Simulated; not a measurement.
# NaHF2: energy over two strains

A grid of calculations on NaHF2 (R-3m, No. 166; 4 atoms in the cell), to see where the energy is lowest and how it rises around there.

Program: an electronic-structure code. Level of theory: DFT PBE+D3(BJ), scalar-relativistic, plane waves, PAW. These are calculated values, not measurements.

**1. Starting point**

It takes space group R-3m (No. 166, trigonal). Conventional cell: a = 3.457 Å, b = 3.457 Å, c = 13.917 Å, α = 90.00°, β = 90.00°, γ = 120.00°. Na (site symmetry -3m) has 6 F at 2.26 Å as nearest neighbours. H (site symmetry -3m) is surrounded by 2 F at 1.25 Å. F (site symmetry 3m) is surrounded by 1 H at 1.25 Å.

Coordinates:

```
CELL_PARAMETERS angstrom
1.72845 0.99792 4.63887
-1.72845 0.99792 4.63887
0.00000 -1.99584 4.63887
ATOMIC_POSITIONS crystal
Na 0.00000 0.00000 0.00000
H 0.50000 0.50000 0.50000
F 0.41000 0.41000 0.41000
F 0.59000 0.59000 0.59000
```

The structure comes from the Crystallography Open Database.

**2. Probe: one point at the start**

Input file input.yaml:

```yaml
crystal:
  lattice:
    - [1.7284452171, 0.9979183114, 4.6388706988]
    - [-1.7284452171, 0.9979183114, 4.6388706988]
    - [0.0, -1.9958366228, 4.6388706988]
  atoms:
    - { symbol: Na, position: [0.0, 0.0, 0.0] }
    - { symbol: H, position: [0.5, 0.5, 0.5] }
    - { symbol: F, position: [0.41, 0.41, 0.41] }
    - { symbol: F, position: [0.59, 0.59, 0.59] }
basis:
  ecutwfc: 520.0
kpoints:
  mp_grid: { grid: [6, 6, 6] }
hamiltonian:
  xc: pbe
  dispersion: d3bj
scf:
  occupations: { method: gaussian, width: 0.1 }
output:
  forces: true
  stress: true
  eigenvalues: true
```

Run with:

```
> dft run input.yaml --threads 1 --pin off --max-ram 2048MiB --backend cpu --events-out ev --progress --plain --runs-dir out
```

The log of the run (excerpt; [...] marks lines left out):

```text
Warning: RAYON_NUM_THREADS=1 ignored (pool sized by the plan → 1); use --threads N
[...]
Pseudopotentials: kind: paw
Pseudopotential: Na, paw, valence charge 9, recommended cutoff 420 eV (normal), Na.paw
Pseudopotential: H, paw, valence charge 1, recommended cutoff 420 eV (normal), H.paw
Pseudopotential: F, paw, valence charge 7, recommended cutoff 420 eV (normal), F.paw
Functional definition: PBE
[...]
Crystal: 4 atoms, lattice volume = 48.008 Å³
Basis set: ecut = 520 eV, 1295 PW (Γ), FFT grids on a1−a3, a2−a3, a3, exchange–correlation on 54×54×80 points (8 copies of the dense FFT grid, shifted against one another)
Bands: 16, of which v1, the nominal top of the filled ones, is band 12 counted from 1 (11 counted from 0)
[...]
Free energy (F): -3122.529648 eV
[...]
E sigma→0 (E₀):  -3122.529648 eV
Fermi energy:    1.578382 eV
[...]
--- Forces (eV/Å), atoms counted from 1 ---
  atom   1  Na     0.00000000     0.00000000     0.00000000
  atom   2  H      0.00000000     0.00000000    -0.00000000
  atom   3  F      0.00000000    -0.00000000     2.34411695
  atom   4  F     -0.00000000     0.00000000    -2.34411695
[...]
--- Stress (GPa, compression-positive) ---
        2.043815       0.000000      -0.000000
        0.000000       2.043815       0.000000
       -0.000000      -0.000000     -14.771539
  P = ⅓ Tr σ = -3.5613 GPa (-35.613 kbar)
--- Band table (eV; the first three rows and the last of 32) ---
  k-point 0: bands = ["-48.0313", "-21.7659", "-21.1470", "-19.9229", "-19.9229", "-19.7274", "-6.1368", "-2.0766", "-2.0766", "-2.0597", "-2.0597", "-2.0328", "4.9177", "11.4677", "12.4896", "13.8472"]
[...]
```

Wall time 6 s (1 thread of Intel Xeon at 2.50GHz (Skylake/Cascade Lake), shared host); peak memory 0.33 GiB.

From the probe: pressure -3.6 GPa, largest force 2.34 eV/Å, gap on this mesh 6.68 eV. With stress or forces this large, a rough relaxation on a coarse mesh goes ahead of the careful one.

**3. Coarse relaxation**

Edit input.yaml of step 2 so:

```diff
@@ -23 +23,6 @@
   eigenvalues: true
+relax:
+  adjacent_minimum: "off"
+  f_tol: 0.05
+  max_steps: 80
+  cell: { stress_tol: 0.5 }
```

Run with:

```
> dft run input.yaml --threads 1 --pin off --max-ram 2048MiB --backend cpu --events-out ev --progress --plain --runs-dir out
```

The log of the run:

```text
Warning: RAYON_NUM_THREADS=1 ignored (pool sized by the plan → 1); use --threads N
basis.fft_grid_basis auto: the FFT boxes are laid along the combinations [[1, 0, -1], [0, 1, -1], [0, 0, 1]] of the cell's own vectors, 3.457, 3.457 and 5.050 Å long. The dense box has 27×27×40 points. Along the cell's own vectors, as sized, it would have 40×40×40, 2.19 times as many. Of the 12 symmetry operations that the crystal satisfies within crystal.symmetry.tolerance (time reversal apart; of a slab, those that keep its plane) the dense box along the cell's own vectors carries 12, and the one as laid loses 8 of those. basis.fft_grid_basis: typed keeps the cell's own vectors: state it where this run's energies or levels are differenced outside the engine with another run's, or held beside a run that keeps those vectors.
Engine: dft, x86_64-unknown-linux-gnu
[... 5 set-up lines as earlier in the session ...]
  parameter kappa = 0.804
  parameter beta = 0.06672455060314922
  exchange = pbe_x(kappa = kappa, mu = beta*pi^2/3)
  correlation = pbe_c(beta = beta)
Crystal: 4 atoms, lattice volume = 48.008 Å³
Basis set: ecut = 520 eV, 1295 PW (Γ), FFT grids on a1−a3, a2−a3, a3, exchange–correlation on 54×54×80 points (8 copies of the dense FFT grid, shifted against one another)
Bands: 16, of which v1, the nominal top of the filled ones, is band 12 counted from 1 (11 counted from 0)
Symmetry: 12 space group operations
Space group: R-3m (ITA 166), of the structure as read, at distance tolerance 3.6e-5 Å
k-points: 32 of 216
Non-local potential: Na, projectors of the file, l = 0: 3, l = 1: 2, l = 2: 1
Non-local potential: H, projectors of the file, l = 0: 2, l = 1: 1
Non-local potential: F, projectors of the file, l = 0: 2, l = 1: 2, l = 2: 1
PAW form: soft (Blöchl's): semilocal exchange-correlation on the pseudo side does not see the compensation charge
PAW one-centre angular grid: Na, 110 points (default); XC on 64 Gauss nodes
PAW one-centre angular grid: H, 110 points (default); XC on 64 Gauss nodes
PAW one-centre angular grid: F, 110 points (default); XC on 64 Gauss nodes
Initial density: superposition of atomic densities (neutral atoms: chi_scale 0, normalization atom), corrected by the library's trained network
Initial wavefunctions: pseudopotential atomic-orbital guess
Functional: x = pbe(κ = 0.804, μ = 0.2195149727645171), c = pbe(β = 0.06672455060314922)
SCF iter   1: F=—  HF=-3122.529166 eV  |F-HF|=—  |Δ(HF+E_count)|=         —  Δρ=1.01e-3  dr2=1.27e-4  ethr=1.77e-3  ⟨swp⟩=5.0  Hψ=2609  notcnv=0
preconditioner: auto → none  [insulator: Δε(μ)=6.673 eV  Ē_g=21.898 eV  σ=0.100 eV  W_gap=1.00  n_scr=14 (ndim 8)  ℏωp=25.1 eV  f_vac=0.261  D(μ)=0.00/eV (n_scr^D=0)  ε∞_Penn≈2.3]
SCF iter   2: F=—  HF=-3122.529537 eV  |F-HF|=—  |Δ(HF+E_count)|=   3.71e-4  Δρ=5.12e-4  dr2=1.81e-5  ethr=5.30e-7  ⟨swp⟩=2.2  Hψ=1163  notcnv=0
SCF iter   3: F=—  HF=-3122.529631 eV  |F-HF|=—  |Δ(HF+E_count)|=   9.41e-5  Δρ=2.05e-4  dr2=8.09e-6  ethr=7.53e-8  ⟨swp⟩=2.0  Hψ=864  notcnv=0
SCF iter   4: F=—  HF=-3122.529647 eV  |F-HF|=—  |Δ(HF+E_count)|=   1.62e-5  Δρ=2.78e-5  dr2=1.40e-7  ethr=3.37e-8  ⟨swp⟩=2.0  Hψ=704  notcnv=0
iter 5 did not close the SCF: its close was put off for the readings that it lacked (scf_convergence_deferred on its scf_iter line)
SCF iter   5: F=-3122.529648 eV  HF=-3122.529648 eV  |F-HF|=5.87e-8  |Δ(HF+E_count)|=   4.58e-7  Δρ=1.06e-5  dr2=1.49e-8  ethr=5.85e-10  ⟨swp⟩=2.0  Hψ=704  notcnv=0
SCF iter   6: F=-3122.529648 eV  HF=-3122.529648 eV  |F-HF|=1.77e-11  |Δ(HF+E_count)|=   6.28e-8  Δρ=1.06e-6  dr2=4.16e-10  ethr=6.20e-11  ⟨swp⟩=2.0  Hψ=1544  notcnv=0
SCF 1 converged in 6 iterations: F = -3122.529648 eV  dr2 = 4.16e-10
relax step   1: F+E_penalty+E_count = -3122.52964785 eV  Δ(F+E_penalty+E_count) = +0.000e0 eV  max|allowed force component| = 2.344e0 eV/Å  Δτ_max = 0.0000 Å  P = -3.561 GPa  Ω = 48.008 Å³  (6 SCF iters, dr2 threshold 1.00e-7 eV, accepted)
Crystal: 4 atoms, lattice volume = 47.456 Å³
Basis set: ecut = 520 eV, 1271 PW (Γ), FFT grids on a1−a3, a2−a3, a3, exchange–correlation on 54×54×80 points (8 copies of the dense FFT grid, shifted against one another)
Initial density: handed on by an earlier stage of this run
Initial wavefunctions: those handed on with the density
iter 1 solved again at ethr=8.59e-5 eV; its pass at ethr=3.10e-3 eV (dr2=2.06e-2 eV) is discarded
SCF iter   1: F=—  HF=-3122.763853 eV  |F-HF|=—  |Δ(HF+E_count)|=         —  Δρ=1.61e-2  dr2=2.02e-2  ethr=8.59e-5  ⟨swp⟩=1.0  Hψ=2893  notcnv=0
preconditioner: auto → none  [insulator: Δε(μ)=7.017 eV  Ē_g=22.452 eV  σ=0.100 eV  W_gap=1.00  n_scr=14 (ndim 8)  ℏωp=25.3 eV  f_vac=0.253  D(μ)=0.00/eV (n_scr^D=0)  ε∞_Penn≈2.3]
SCF iter   2: F=—  HF=-3122.764340 eV  |F-HF|=—  |Δ(HF+E_count)|=   4.88e-4  Δρ=7.37e-3  dr2=4.11e-3  ethr=8.43e-5  ⟨swp⟩=2.0  Hψ=837  notcnv=0
SCF iter   3: F=—  HF=-3122.764827 eV  |F-HF|=—  |Δ(HF+E_count)|=   4.87e-4  Δρ=3.68e-3  dr2=7.95e-4  ethr=1.71e-5  ⟨swp⟩=2.0  Hψ=702  notcnv=0
SCF iter   4: F=—  HF=-3122.765141 eV  |F-HF|=—  |Δ(HF+E_count)|=   3.14e-4  Δρ=1.73e-4  dr2=3.08e-6  ethr=3.31e-6  ⟨swp⟩=2.0  Hψ=643  notcnv=0
SCF iter   5: F=—  HF=-3122.765155 eV  |F-HF|=—  |Δ(HF+E_count)|=   1.36e-5  Δρ=4.18e-5  dr2=2.27e-7  ethr=1.67e-9  ⟨swp⟩=6.4  Hψ=2500  notcnv=0
SCF iter   6: F=-3122.765155 eV  HF=-3122.765155 eV  |F-HF|=8.84e-10  |Δ(HF+E_count)|=   1.47e-7  Δρ=3.48e-6  dr2=2.43e-9  ethr=9.47e-10  ⟨swp⟩=2.0  Hψ=2004  notcnv=0
SCF 2 converged in 6 iterations: F = -3122.765155 eV  dr2 = 2.43e-9
relax step   2: F+E_penalty+E_count = -3122.76515494 eV  Δ(F+E_penalty+E_count) = -2.355e-1 eV  max|allowed force component| = 1.079e0 eV/Å  Δτ_max = 0.0633 Å  P = -1.327 GPa  Ω = 47.456 Å³  energy of the carried Pulay correction = +1.178e-4 eV  (6 SCF iters, dr2 threshold 4.00e-7 eV, accepted)
Crystal: 4 atoms, lattice volume = 47.324 Å³
Basis set: ecut = 520 eV, 1259 PW (Γ), FFT grids on a1−a3, a2−a3, a3, exchange–correlation on 54×54×80 points (8 copies of the dense FFT grid, shifted against one another)
iter 1 solved again at ethr=6.78e-5 eV; its pass at ethr=3.10e-3 eV (dr2=1.63e-2 eV) is discarded
SCF iter   1: F=—  HF=-3122.802624 eV  |F-HF|=—  |Δ(HF+E_count)|=         —  Δρ=1.36e-2  dr2=1.58e-2  ethr=6.78e-5  ⟨swp⟩=1.0  Hψ=2685  notcnv=0
preconditioner: auto → none  [insulator: Δε(μ)=7.101 eV  Ē_g=22.676 eV  σ=0.100 eV  W_gap=1.00  n_scr=14 (ndim 8)  ℏωp=25.3 eV  f_vac=0.257  D(μ)=0.00/eV (n_scr^D=0)  ε∞_Penn≈2.2]
SCF iter   2: F=—  HF=-3122.802489 eV  |F-HF|=—  |Δ(HF+E_count)|=   1.35e-4  Δρ=6.23e-3  dr2=3.01e-3  ethr=6.60e-5  ⟨swp⟩=2.0  Hψ=935  notcnv=0
SCF iter   3: F=—  HF=-3122.802732 eV  |F-HF|=—  |Δ(HF+E_count)|=   2.43e-4  Δρ=3.19e-3  dr2=5.48e-4  ethr=1.25e-5  ⟨swp⟩=2.0  Hψ=702  notcnv=0
SCF iter   4: F=—  HF=-3122.802974 eV  |F-HF|=—  |Δ(HF+E_count)|=   2.42e-4  Δρ=9.82e-4  dr2=5.05e-5  ethr=2.28e-6  ⟨swp⟩=1.2  Hψ=540  notcnv=0
SCF iter   5: F=—  HF=-3122.803014 eV  |F-HF|=—  |Δ(HF+E_count)|=   4.07e-5  Δρ=1.51e-4  dr2=1.13e-6  ethr=2.10e-7  ⟨swp⟩=2.5  Hψ=803  notcnv=0
SCF iter   6: F=-3122.803015 eV  HF=-3122.803015 eV  |F-HF|=5.43e-9  |Δ(HF+E_count)|=   1.02e-6  Δρ=1.33e-5  dr2=1.26e-8  ethr=1.67e-9  ⟨swp⟩=5.1  Hψ=2228  notcnv=0
SCF 3 converged in 6 iterations: F = -3122.803015 eV  dr2 = 1.26e-8
relax step   3: F+E_penalty+E_count = -3122.80301535 eV  Δ(F+E_penalty+E_count) = -3.786e-2 eV  max|allowed force component| = 4.871e-1 eV/Å  Δτ_max = 0.0557 Å  P = +1.390 GPa  Ω = 47.324 Å³  energy of the carried Pulay correction = +1.461e-4 eV  (6 SCF iters, dr2 threshold 4.00e-7 eV, accepted)
Crystal: 4 atoms, lattice volume = 47.812 Å³
Basis set: ecut = 520 eV, 1307 PW (Γ), FFT grids on a1−a3, a2−a3, a3, exchange–correlation on 54×54×80 points (8 copies of the dense FFT grid, shifted against one another)
iter 1 solved again at ethr=7.93e-6 eV; its pass at ethr=3.10e-3 eV (dr2=1.90e-3 eV) is discarded
SCF iter   1: F=—  HF=-3122.811568 eV  |F-HF|=—  |Δ(HF+E_count)|=         —  Δρ=4.53e-3  dr2=1.96e-3  ethr=7.93e-6  ⟨swp⟩=1.2  Hψ=2972  notcnv=0
preconditioner: auto → none  [insulator: Δε(μ)=6.943 eV  Ē_g=22.499 eV  σ=0.100 eV  W_gap=1.00  n_scr=14 (ndim 8)  ℏωp=25.2 eV  f_vac=0.265  D(μ)=0.00/eV (n_scr^D=0)  ε∞_Penn≈2.3]
SCF iter   2: F=—  HF=-3122.811431 eV  |F-HF|=—  |Δ(HF+E_count)|=   1.37e-4  Δρ=2.08e-3  dr2=3.38e-4  ethr=7.93e-6  ⟨swp⟩=2.1  Hψ=764  notcnv=0
SCF iter   3: F=—  HF=-3122.811482 eV  |F-HF|=—  |Δ(HF+E_count)|=   5.07e-5  Δρ=9.71e-4  dr2=7.09e-5  ethr=1.41e-6  ⟨swp⟩=2.0  Hψ=703  notcnv=0
SCF iter   4: F=—  HF=-3122.811500 eV  |F-HF|=—  |Δ(HF+E_count)|=   1.76e-5  Δρ=1.00e-4  dr2=1.01e-6  ethr=2.95e-7  ⟨swp⟩=2.1  Hψ=716  notcnv=0
SCF iter   5: F=-3122.811500 eV  HF=-3122.811500 eV  |F-HF|=2.74e-8  |Δ(HF+E_count)|=   4.75e-7  Δρ=2.08e-5  dr2=5.92e-8  ethr=1.67e-9  ⟨swp⟩=5.5  Hψ=2340  notcnv=0
SCF 4 converged in 5 iterations: F = -3122.811500 eV  dr2 = 5.92e-8
relax step   4: F+E_penalty+E_count = -3122.81150013 eV  Δ(F+E_penalty+E_count) = -8.485e-3 eV  max|allowed force component| = 6.439e-2 eV/Å  Δτ_max = 0.0188 Å  P = +0.118 GPa  Ω = 47.812 Å³  energy of the carried Pulay correction = +4.179e-5 eV  (5 SCF iters, dr2 threshold 4.00e-7 eV, accepted)
Crystal: 4 atoms, lattice volume = 47.919 Å³
iter 1 solved again at ethr=1.68e-7 eV; its pass at ethr=3.10e-3 eV (dr2=4.04e-5 eV) is discarded
SCF iter   1: F=—  HF=-3122.811673 eV  |F-HF|=—  |Δ(HF+E_count)|=         —  Δρ=6.04e-4  dr2=4.18e-5  ethr=1.68e-7  ⟨swp⟩=2.1  Hψ=2905  notcnv=0
preconditioner: auto → none  [insulator: Δε(μ)=6.960 eV  Ē_g=22.513 eV  σ=0.100 eV  W_gap=1.00  n_scr=14 (ndim 8)  ℏωp=25.2 eV  f_vac=0.263  D(μ)=0.00/eV (n_scr^D=0)  ε∞_Penn≈2.2]
SCF iter   2: F=—  HF=-3122.811683 eV  |F-HF|=—  |Δ(HF+E_count)|=   9.79e-6  Δρ=2.88e-4  dr2=6.85e-6  ethr=1.68e-7  ⟨swp⟩=2.0  Hψ=800  notcnv=0
SCF iter   3: F=—  HF=-3122.811683 eV  |F-HF|=—  |Δ(HF+E_count)|=   1.10e-7  Δρ=1.25e-4  dr2=1.34e-6  ethr=2.85e-8  ⟨swp⟩=2.0  Hψ=702  notcnv=0
SCF iter   4: F=-3122.811683 eV  HF=-3122.811683 eV  |F-HF|=3.40e-8  |Δ(HF+E_count)|=   3.07e-8  Δρ=2.37e-5  dr2=7.92e-8  ethr=1.08e-9  ⟨swp⟩=3.3  Hψ=2136  notcnv=0
SCF 5 converged in 4 iterations: F = -3122.811683 eV  dr2 = 7.92e-8
relax step   5: F+E_penalty+E_count = -3122.81168321 eV  Δ(F+E_penalty+E_count) = -1.831e-4 eV  max|allowed force component| = 2.098e-2 eV/Å  Δτ_max = 0.0027 Å  P = +0.090 GPa  Ω = 47.919 Å³  energy of the carried Pulay correction = +1.891e-5 eV  (4 SCF iters, dr2 threshold 2.59e-7 eV, accepted)
Initial wavefunctions: pseudopotential atomic-orbital guess (no wavefunctions were taken with the density)
iter 1 solved again at ethr=4.39e-9 eV; its pass at ethr=3.10e-3 eV (dr2=1.05e-6 eV) is discarded
SCF iter   1: F=—  HF=-3122.811549 eV  |F-HF|=—  |Δ(HF+E_count)|=         —  Δρ=4.84e-5  dr2=9.46e-8  ethr=4.39e-9  ⟨swp⟩=3.3  Hψ=4231  notcnv=0
preconditioner: auto → none  [insulator: Δε(μ)=6.955 eV  Ē_g=22.515 eV  σ=0.100 eV  W_gap=1.00  n_scr=14 (ndim 8)  ℏωp=25.2 eV  f_vac=0.263  D(μ)=0.00/eV (n_scr^D=0)  ε∞_Penn≈2.2]
SCF iter   2: F=—  HF=-3122.811611 eV  |F-HF|=—  |Δ(HF+E_count)|=   6.26e-5  Δρ=2.38e-5  dr2=1.52e-8  ethr=3.94e-10  ⟨swp⟩=2.0  Hψ=896  notcnv=0
SCF iter   3: F=-3122.811626 eV  HF=-3122.811623 eV  |F-HF|=3.11e-6  |Δ(HF+E_count)|=   1.15e-5  Δρ=1.09e-5  dr2=3.71e-9  ethr=1.67e-11  ⟨swp⟩=5.8  Hψ=2243  notcnv=0
SCF 6 converged in 3 iterations: F = -3122.811626 eV  dr2 = 3.71e-9
relax step   6: F+E_penalty+E_count = -3122.81162580 eV  Δ(F+E_penalty+E_count) = +5.741e-5 eV  max|allowed force component| = 2.109e-2 eV/Å  Δτ_max = 0.0000 Å  P = +0.102 GPa  Ω = 47.919 Å³  stress off target by 2.12e-1 GPa  SCF on the basis re-selected at this cell (its energy is not comparable with the rows above)  (3 SCF iters)
basis re-selected at this cell: Δ(F+E_penalty+E_count) = +5.741e-5 eV, ΔP = +0.013 GPa vs the last step (what re-selecting the basis moved, of the pressure what is left beyond the Pulay correction that the steps carried, after the strain that the cell walked since its last selection, with what the two solves' SCF thresholds leave and, on support functions, any second-order correction that the steps lacked; it is no measure of the basis error at this ecutwfc). This SCF's stress stands 2.12e-1 GPa from its target on what of the cell is left free (relax.cell.stress_tol is 5.00e-1 GPa) and its largest allowed force component is 2.11e-2 eV/Å (relax.f_tol is 5.00e-2 eV/Å): within both
SCF converged after 3 iterations
Free energy (F): -3122.811626 eV
Harris-Foulkes:  -3122.811623 eV  (|F-HF|=3.11e-6)
Internal energy: -3122.811626 eV  (E = F + TS)
E sigma→0 (E₀):  -3122.811626 eV
Fermi energy:    1.755543 eV
--- Per-component energies (eV) ---
  E_band       = -339.811635
  E_kinetic    = 548.204667
  E_local      = -2674.121996  (includes V_loc(G=0)·N_el)
  E_nonlocal   = 263.991722
  E_hartree    = 981.034078
  E_xc         = -208.249893
  E_vxc        = -267.123090  (∫ρ·V_xc dr)
  E_paw        = -665.046812  (= ΣΔE_a)
  E_vpaw       = -172.834107  (= ΣTr[D̂ρ^β])
  E_aug_tail   = 0.001177  (compensation charges beyond the density's cutoff)
  E_ewald      = -1368.291210
  E_disp       = -0.333358  (pairwise vdW)
  E_smearing   = -0.000000  (= −TS)
  E_closure    = 0.000000  (closes the sum)
  Σ components = -3122.811626   (vs F -3122.811626, Δ=0.00e0)
--- Forces (eV/Å), atoms counted from 1 ---
  atom   1  Na     0.00000000     0.00000000    -0.00000000
  atom   2  H      0.00000000     0.00000000     0.00000000
  atom   3  F      0.00000000     0.00000000     0.02108789
  atom   4  F     -0.00000000    -0.00000000    -0.02108789
  max |Σ_I F_I| component: 5.78e-19 eV/Å
--- Stress (GPa, compression-positive) ---
        0.212472       0.000000       0.000000
        0.000000       0.212472      -0.000000
        0.000000      -0.000000      -0.117914
  P = ⅓ Tr σ = 0.1023 GPa (1.023 kbar)
--- Band table (eV; the first three rows and the last of 32) ---
  k-point 0: bands = ["-48.2715", "-22.1751", "-21.1502", "-20.1641", "-20.1641", "-19.9462", "-6.6336", "-2.2069", "-2.2069", "-1.9431", "-1.9431", "-1.8974", "5.2327", "11.5020", "12.6855", "15.6251"]
  k-point 1: bands = ["-48.2703", "-22.1806", "-21.1013", "-20.1686", "-20.1464", "-19.9959", "-6.5490", "-2.5247", "-2.2486", "-2.0915", "-1.9667", "-1.8710", "5.9534", "11.6911", "13.0162", "14.9591"]
  k-point 2: bands = ["-48.2681", "-22.1912", "-20.9867", "-20.1775", "-20.1438", "-20.0795", "-6.3728", "-3.0728", "-2.3307", "-2.2230", "-2.0133", "-1.9824", "7.6646", "11.6677", "13.0571", "13.7571"]
  k-point 31: bands = ["-48.2714", "-22.1638", "-21.0638", "-20.1641", "-20.1641", "-20.0855", "-6.0528", "-2.8180", "-2.4094", "-2.4094", "-1.7226", "-1.7226", "6.9999", "8.0785", "14.4940", "17.4572"]
--- Relaxed structure (5 steps of the walk, 5 accepted, 1 SCFs on fresh bases) ---
  F+E_penalty+E_count = -3122.81162580 eV   max|allowed force component| = 2.109e-2 eV/Å   (the final SCF, on the basis selected at the relaxed cell)
  cell:  # Å, volume = 47.9190 Å³
    - [1.7309203002837799, 0.9993473013146281, 4.617033777514521]
    - [-1.7309203002837799, 0.9993473013146281, 4.617033777514521]
    - [-1.124596244776707e-18, -1.9986946026292562, 4.617033777514521]
  atoms:
    - { symbol: Na, position: [-3.116281936940585e-19, -3.1162819369405855e-19, -3.1162819369405846e-19] }
    - { symbol: H, position: [0.5, 0.5, 0.5] }
    - { symbol: F, position: [0.4174035921731279, 0.4174035921731279, 0.4174035921731279] }
    - { symbol: F, position: [0.5825964078268719, 0.5825964078268719, 0.5825964078268719] }
```

Wall time 38 s (1 thread of Intel Xeon at 2.50GHz (Skylake/Cascade Lake), shared host); peak memory 0.36 GiB.

Step by step:

| step | E - E(step 1) (eV/cell) | largest force component (eV/Å) | pressure (GPa) | volume (Å³) |
| --- | --- | --- | --- | --- |
| 1 | 0.0000 | 2.3441 | -3.56 | 48.01 |
| 2 | -0.2355 | 1.0787 | -1.33 | 47.46 |
| 3 | -0.2734 | 0.4871 | 1.39 | 47.32 |
| 4 | -0.2819 | 0.0644 | 0.12 | 47.81 |
| 5 | -0.2820 | 0.0210 | 0.09 | 47.92 |
| 6 | -0.2820 | 0.0211 | 0.10 | 47.92 |

Step 1 is the start. Step 6 repeats the geometry before it on a plane-wave basis chosen anew for that cell, so its energy need not be comparable with the rows above.

Lengths and angles in the start's conventional setting:

|  | before | after | change |
| --- | --- | --- | --- |
| a (Å) | 3.457 | 3.462 | +0.1 % |
| b (Å) | 3.457 | 3.462 | +0.1 % |
| c (Å) | 13.917 | 13.851 | -0.5 % |
| volume (Å³/atom) | 12.00 | 11.98 | -0.2 % |
| shortest distance (Å) | 1.252 | 1.144 | -8.7 % |
| space group (0.01 Å) | R-3m | R-3m | same |

The run keeps the 12 symmetry operations of the start, so it could not have lowered the symmetry.

[end of part 1 of 3]
